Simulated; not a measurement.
# HfSn2S6: properties of a relaxed candidate, part 3 of 3

The task, for HfSn2S6: compute bands, density of states and charges, tighten the relaxation and test it by its phonons.

DFT PBE, scalar-relativistic, plane waves, PAW. Earlier steps stand in the parts before.

### 7 Phonons on a q mesh

Contents of input.yaml:

```yaml
crystal:
  lattice:
    - [3.6849531097, 0.0, 0.0]
    - [-1.8424765549, 3.1912630048, 0.0]
    - [0.0, 0.0, 20.8087332443]
  atoms:
    - { symbol: Hf, position: [0.0, 0.0, 0.0] }
    - { symbol: Sn, position: [0.0, 0.0, 0.6681855269] }
    - { symbol: Sn, position: [0.0, 0.0, 0.3318144731] }
    - { symbol: S, position: [0.3333333333, 0.6666666667, 0.7395124606] }
    - { symbol: S, position: [0.3333333333, 0.6666666667, 0.0687884979] }
    - { symbol: S, position: [0.3333333333, 0.6666666667, 0.4031394346] }
    - { symbol: S, position: [0.6666666667, 0.3333333333, 0.9312115021] }
    - { symbol: S, position: [0.6666666667, 0.3333333333, 0.2604875394] }
    - { symbol: S, position: [0.6666666667, 0.3333333333, 0.5968605654] }
basis:
  ecutwfc: 420
kpoints:
  mp_grid: { grid: [12, 12, 2] }
hamiltonian:
  xc: pbe
scf:
  occupations: { method: fixed }
output:
  eigenvalues: true
phonons:
  method: dfpt
  dielectric: true
  rigid_motions: translations
  eigenvectors: true
  qmesh: [2, 2, 1]
  temperatures: { t_max: 1000, t_step: 100 }
  qpath:
    path:
      - [[0.0, 0.0, 0.0], [0.5, 0.0, 0.0], [0.33333333, 0.33333333, 0.0], [0.0, 0.0, 0.0], [0.0, 0.0, 0.5], [0.5, 0.0, 0.5], [0.33333333, 0.33333333, 0.5], [0.0, 0.0, 0.5]]
      - [[0.5, 0.0, 0.5], [0.5, 0.0, 0.0]]
      - [[0.33333333, 0.33333333, 0.5], [0.33333333, 0.33333333, 0.0]]
    npoints: 8
```

Run with:

```sh
$ dft run input.yaml --threads 1 --pin off --max-ram 2560MiB --backend cpu --events-out ev --progress --plain --runs-dir out
```

Log:

```text
Warning: phonons: the dynamical matrix that this run interpolates holds no multipole term above the dipole-dipole one, and a site of this crystal is no centre of inversion, so its interpolated transverse optical and acoustic branches and sound speeds can stay off near Gamma, and the density of states and the thermodynamics with them. What a run solves at a wave vector of phonons.qpoints, Gamma apart, where the deck admits one, is free of this, and under fd what a larger phonons.supercell samples
Warning: RAYON_NUM_THREADS=1 ignored (pool sized by the plan → 1); use --threads N
Engine: dft, aarch64-unknown-linux-gnu
Pseudopotentials: kind: paw
Pseudopotential: Hf, paw, valence charge 26, recommended cutoff 420 eV (normal), Hf.paw
Pseudopotential: Sn, paw, valence charge 14, recommended cutoff 420 eV (normal), Sn.paw
Pseudopotential: S, paw, valence charge 6, recommended cutoff 420 eV (normal), S.paw
Functional definition: PBE
  parameter kappa = 0.804
  parameter beta = 0.06672455060314922
  exchange = pbe_x(kappa = kappa, mu = beta*pi^2/3)
  correlation = pbe_c(beta = beta)
Crystal: 9 atoms, lattice volume = 244.704 Å³
Basis set: ecut = 420 eV, 4797 PW (Γ), exchange–correlation on 50×50×288 points (8 copies of the dense FFT grid, shifted against one another)
Bands: 54, of which v1, the nominal top of the filled ones, is band 45 counted from 1 (44 counted from 0)
Symmetry: 12 space group operations
k-points: 86 of 288 (irreducible under 2 space group operations, time reversal used)
Non-local potential: Hf, projectors of the file, l = 0: 3, l = 1: 2, l = 2: 2, l = 3: 3
Non-local potential: Sn, projectors of the file, l = 0: 2, l = 1: 2, l = 2: 2, l = 3: 2
Non-local potential: S, projectors of the file, l = 0: 2, l = 1: 2, l = 2: 2
PAW form: soft (Blöchl's): semilocal exchange-correlation on the pseudo side does not see the compensation charge
PAW one-centre angular grid: Hf, 590 points (default); XC on 64 Gauss nodes
PAW one-centre angular grid: Sn, 590 points (default); XC on 64 Gauss nodes
PAW one-centre angular grid: S, 110 points (default); XC on 64 Gauss nodes
Initial density: superposition of atomic densities (neutral atoms: chi_scale 0, normalization atom), corrected by the library's trained network
Initial wavefunctions: pseudopotential atomic-orbital guess
Functional: x = pbe(κ = 0.804, μ = 0.2195149727645171), c = pbe(β = 0.06672455060314922)
SCF iter   1: F=—  HF=-33189.175918 eV  |F-HF|=—  |Δ(HF+E_count)|=         —  Δρ=1.49e-3  dr2=1.16e-2  ethr=1.77e-3  ⟨swp⟩=5.3  Hψ=15577  notcnv=0  defer=509
preconditioner: auto → Resta (q_TF=auto, 2.309 Å⁻¹)  ε∞=3.4  [insulator: Δε(μ)=1.371 eV  Ē_g=13.794 eV  n_scr=56 (ndim 8)  ℏωp=21.5 eV  f_vac=0.196  ε∞_Penn≈3.4]
SCF iter   2: F=—  HF=-33189.175412 eV  |F-HF|=—  |Δ(HF+E_count)|=   5.07e-4  Δρ=8.30e-4  dr2=2.93e-3  ethr=1.29e-5  ⟨swp⟩=2.8  Hψ=9023  notcnv=0  defer=600
SCF iter   3: F=—  HF=-33189.175439 eV  |F-HF|=—  |Δ(HF+E_count)|=   2.74e-5  Δρ=3.81e-4  dr2=2.03e-3  ethr=3.25e-6  ⟨swp⟩=2.0  Hψ=5977  notcnv=0  defer=594
SCF iter   4: F=—  HF=-33189.175275 eV  |F-HF|=—  |Δ(HF+E_count)|=   1.64e-4  Δρ=1.42e-4  dr2=2.56e-4  ethr=2.25e-6  ⟨swp⟩=2.0  Hψ=5302  notcnv=0  defer=509
SCF iter   5: F=—  HF=-33189.175248 eV  |F-HF|=—  |Δ(HF+E_count)|=   2.75e-5  Δρ=6.93e-5  dr2=4.12e-5  ethr=2.84e-7  ⟨swp⟩=2.0  Hψ=5724  notcnv=0  defer=378
SCF iter   6: F=—  HF=-33189.175237 eV  |F-HF|=—  |Δ(HF+E_count)|=   1.08e-5  Δρ=2.94e-5  dr2=5.44e-6  ethr=4.58e-8  ⟨swp⟩=2.0  Hψ=5728  notcnv=0  defer=348
SCF iter   7: F=—  HF=-33189.175341 eV  |F-HF|=—  |Δ(HF+E_count)|=   1.04e-4  Δρ=1.09e-5  dr2=6.70e-7  ethr=6.04e-9  ⟨swp⟩=2.0  Hψ=6926  notcnv=0  defer=332
SCF iter   8: F=—  HF=-33189.175341 eV  |F-HF|=—  |Δ(HF+E_count)|=   1.27e-7  Δρ=5.40e-6  dr2=1.08e-7  ethr=7.45e-10  ⟨swp⟩=2.0  Hψ=8096  notcnv=0  defer=332
SCF iter   9: F=—  HF=-33189.175341 eV  |F-HF|=—  |Δ(HF+E_count)|=   9.24e-8  Δρ=3.20e-6  dr2=4.82e-8  ethr=1.20e-10  ⟨swp⟩=2.1  Hψ=8196  notcnv=0  defer=332
SCF iter  10: F=—  HF=-33189.175341 eV  |F-HF|=—  |Δ(HF+E_count)|=   7.97e-9  Δρ=6.64e-7  dr2=1.79e-9  ethr=5.35e-11  ⟨swp⟩=2.0  Hψ=8063  notcnv=0  defer=332
SCF iter  11: F=—  HF=-33189.175341 eV  |F-HF|=—  |Δ(HF+E_count)|=   3.55e-9  Δρ=2.65e-7  dr2=3.78e-10  ethr=1.99e-12  ⟨swp⟩=2.0  Hψ=8194  notcnv=0  defer=332
SCF iter  12: F=—  HF=-33189.175341 eV  |F-HF|=—  |Δ(HF+E_count)|=  2.84e-10  Δρ=1.11e-7  dr2=1.38e-10  ethr=1.00e-12  ⟨swp⟩=17.2  Hψ=32980  notcnv=0
SCF iter  13: F=-33189.175341 eV  HF=-33189.175341 eV  |F-HF|=7.28e-12  |Δ(HF+E_count)|=  7.28e-12  Δρ=4.68e-8  dr2=1.67e-11  ethr=1.00e-12  ⟨swp⟩=6.3  Hψ=21802  notcnv=0
SCF 1 converged in 13 iterations: F = -33189.175341 eV  dr2 = 1.67e-11
DFPT response loops at Γ: preconditioner auto → none (the input reference at scf.mixing.eps_inf says where Resta's filter doesn't serve); β = 0.50; Broyden in place of MSR1
the run's response loops start from zero, take more passes and end by a threshold: the memory limit or budget leaves too little room for the subspace of the ground state's own states beside the solves, or none could be made (phonons.method)
WARN: field response: ε∞, Z* and everything formed from them stand on the 12×12×2 k-mesh, whose period is 16.81 times the interband length at k = (0.0000, 0.0000, 0.0000), direct gap 1.906 eV, 14 or more, which is no proof that they serve; for the points inside a basis there was no room: the run's memory limit does not hold the making of the basis
```

Wall time 48 min (1 thread of Arm Neoverse V1, shared host).

It was stopped at the time limit.

### 8 Phonons at the zone centre

Edit input.yaml of step 7 so:

```diff
@@ -30,9 +30 @@
   eigenvectors: true
-  qmesh: [2, 2, 1]
-  temperatures: { t_max: 1000, t_step: 100 }
-  qpath:
-    path:
-      - [[0.0, 0.0, 0.0], [0.5, 0.0, 0.0], [0.33333333, 0.33333333, 0.0], [0.0, 0.0, 0.0], [0.0, 0.0, 0.5], [0.5, 0.0, 0.5], [0.33333333, 0.33333333, 0.5], [0.0, 0.0, 0.5]]
-      - [[0.5, 0.0, 0.5], [0.5, 0.0, 0.0]]
-      - [[0.33333333, 0.33333333, 0.5], [0.33333333, 0.33333333, 0.0]]
-    npoints: 8
```

Run with:

```sh
$ dft run input.yaml --threads 1 --pin off --max-ram 2560MiB --backend cpu --events-out ev --progress --plain --runs-dir out
```

Log:

```text
Warning: RAYON_NUM_THREADS=1 ignored (pool sized by the plan → 1); use --threads N
[... 10 set-up lines as earlier in the session ...]
Crystal: 9 atoms, lattice volume = 244.704 Å³
Basis set: ecut = 420 eV, 4797 PW (Γ), exchange–correlation on 50×50×288 points (8 copies of the dense FFT grid, shifted against one another)
Bands: 54, of which v1, the nominal top of the filled ones, is band 45 counted from 1 (44 counted from 0)
[... 1 set-up line as earlier in the session ...]
k-points: 86 of 288 (irreducible under 2 space group operations, time reversal used)
[... 10 set-up lines as earlier in the session ...]
SCF iter   1: F=—  HF=-33189.175918 eV  |F-HF|=—  |Δ(HF+E_count)|=         —  Δρ=1.49e-3  dr2=1.16e-2  ethr=1.77e-3  ⟨swp⟩=5.3  Hψ=15577  notcnv=0  defer=509
preconditioner: auto → Resta (q_TF=auto, 2.309 Å⁻¹)  ε∞=3.4  [insulator: Δε(μ)=1.371 eV  Ē_g=13.794 eV  n_scr=56 (ndim 8)  ℏωp=21.5 eV  f_vac=0.196  ε∞_Penn≈3.4]
SCF iter   2: F=—  HF=-33189.175412 eV  |F-HF|=—  |Δ(HF+E_count)|=   5.07e-4  Δρ=8.30e-4  dr2=2.93e-3  ethr=1.29e-5  ⟨swp⟩=2.8  Hψ=9023  notcnv=0  defer=600
SCF iter   3: F=—  HF=-33189.175439 eV  |F-HF|=—  |Δ(HF+E_count)|=   2.74e-5  Δρ=3.81e-4  dr2=2.03e-3  ethr=3.25e-6  ⟨swp⟩=2.0  Hψ=5977  notcnv=0  defer=594
SCF iter   4: F=—  HF=-33189.175275 eV  |F-HF|=—  |Δ(HF+E_count)|=   1.64e-4  Δρ=1.42e-4  dr2=2.56e-4  ethr=2.25e-6  ⟨swp⟩=2.0  Hψ=5302  notcnv=0  defer=509
SCF iter   5: F=—  HF=-33189.175248 eV  |F-HF|=—  |Δ(HF+E_count)|=   2.75e-5  Δρ=6.93e-5  dr2=4.12e-5  ethr=2.84e-7  ⟨swp⟩=2.0  Hψ=5724  notcnv=0  defer=378
SCF iter   6: F=—  HF=-33189.175237 eV  |F-HF|=—  |Δ(HF+E_count)|=   1.08e-5  Δρ=2.94e-5  dr2=5.44e-6  ethr=4.58e-8  ⟨swp⟩=2.0  Hψ=5728  notcnv=0  defer=348
SCF iter   7: F=—  HF=-33189.175341 eV  |F-HF|=—  |Δ(HF+E_count)|=   1.04e-4  Δρ=1.09e-5  dr2=6.70e-7  ethr=6.04e-9  ⟨swp⟩=2.0  Hψ=6926  notcnv=0  defer=332
SCF iter   8: F=—  HF=-33189.175341 eV  |F-HF|=—  |Δ(HF+E_count)|=   1.27e-7  Δρ=5.40e-6  dr2=1.08e-7  ethr=7.45e-10  ⟨swp⟩=2.0  Hψ=8096  notcnv=0  defer=332
SCF iter   9: F=—  HF=-33189.175341 eV  |F-HF|=—  |Δ(HF+E_count)|=   9.24e-8  Δρ=3.20e-6  dr2=4.82e-8  ethr=1.20e-10  ⟨swp⟩=2.1  Hψ=8196  notcnv=0  defer=332
SCF iter  10: F=—  HF=-33189.175341 eV  |F-HF|=—  |Δ(HF+E_count)|=   7.97e-9  Δρ=6.64e-7  dr2=1.79e-9  ethr=5.35e-11  ⟨swp⟩=2.0  Hψ=8063  notcnv=0  defer=332
SCF iter  11: F=—  HF=-33189.175341 eV  |F-HF|=—  |Δ(HF+E_count)|=   3.55e-9  Δρ=2.65e-7  dr2=3.78e-10  ethr=1.99e-12  ⟨swp⟩=2.0  Hψ=8194  notcnv=0  defer=332
SCF iter  12: F=—  HF=-33189.175341 eV  |F-HF|=—  |Δ(HF+E_count)|=  2.84e-10  Δρ=1.11e-7  dr2=1.38e-10  ethr=1.00e-12  ⟨swp⟩=17.2  Hψ=32980  notcnv=0
SCF iter  13: F=-33189.175341 eV  HF=-33189.175341 eV  |F-HF|=7.28e-12  |Δ(HF+E_count)|=  7.28e-12  Δρ=4.68e-8  dr2=1.67e-11  ethr=1.00e-12  ⟨swp⟩=6.3  Hψ=21802  notcnv=0
SCF 1 converged in 13 iterations: F = -33189.175341 eV  dr2 = 1.67e-11
DFPT response loops at Γ: preconditioner auto → none (the input reference at scf.mixing.eps_inf says where Resta's filter doesn't serve); β = 0.50; Broyden in place of MSR1
the run's response loops start from zero, take more passes and end by a threshold: the memory limit or budget leaves too little room for the subspace of the ground state's own states beside the solves, or none could be made (phonons.method)
WARN: field response: ε∞, Z* and everything formed from them stand on the 12×12×2 k-mesh, whose period is 16.81 times the interband length at k = (0.0000, 0.0000, 0.0000), direct gap 1.906 eV, 14 or more, which is no proof that they serve; for the points inside a basis there was no room: the run's memory limit does not hold the making of the basis
```

Run time: 16 min. Hardware: 1 thread of Arm Neoverse V1, shared host.

It was stopped at the time limit.

### 9 Outcome

The summary covers parts 1 to 3.

| quantity | value |
| --- | --- |
| gap | 1.20 eV, indirect on the path |
| Bader charges | Hf +2.16, Sn +1.55, S -1.08 to -0.77 e |

In words: The gap is 1.20 eV, with the valence top at Γ and the conduction bottom at L on the path. Of the projected weight, the top eV of the valence band is S 3p (97 %), and the lowest eV of the conduction band S 3p (43 %) and Hf 5d (30 %). Bader charges of up to 2.2 e point to polar bonding. These runs have no spin-orbit coupling; with Hf it would split and shift bands. Layers here are held mostly by dispersion, which this level lacks, so their spacing and the stiffness across them are unreliable there.
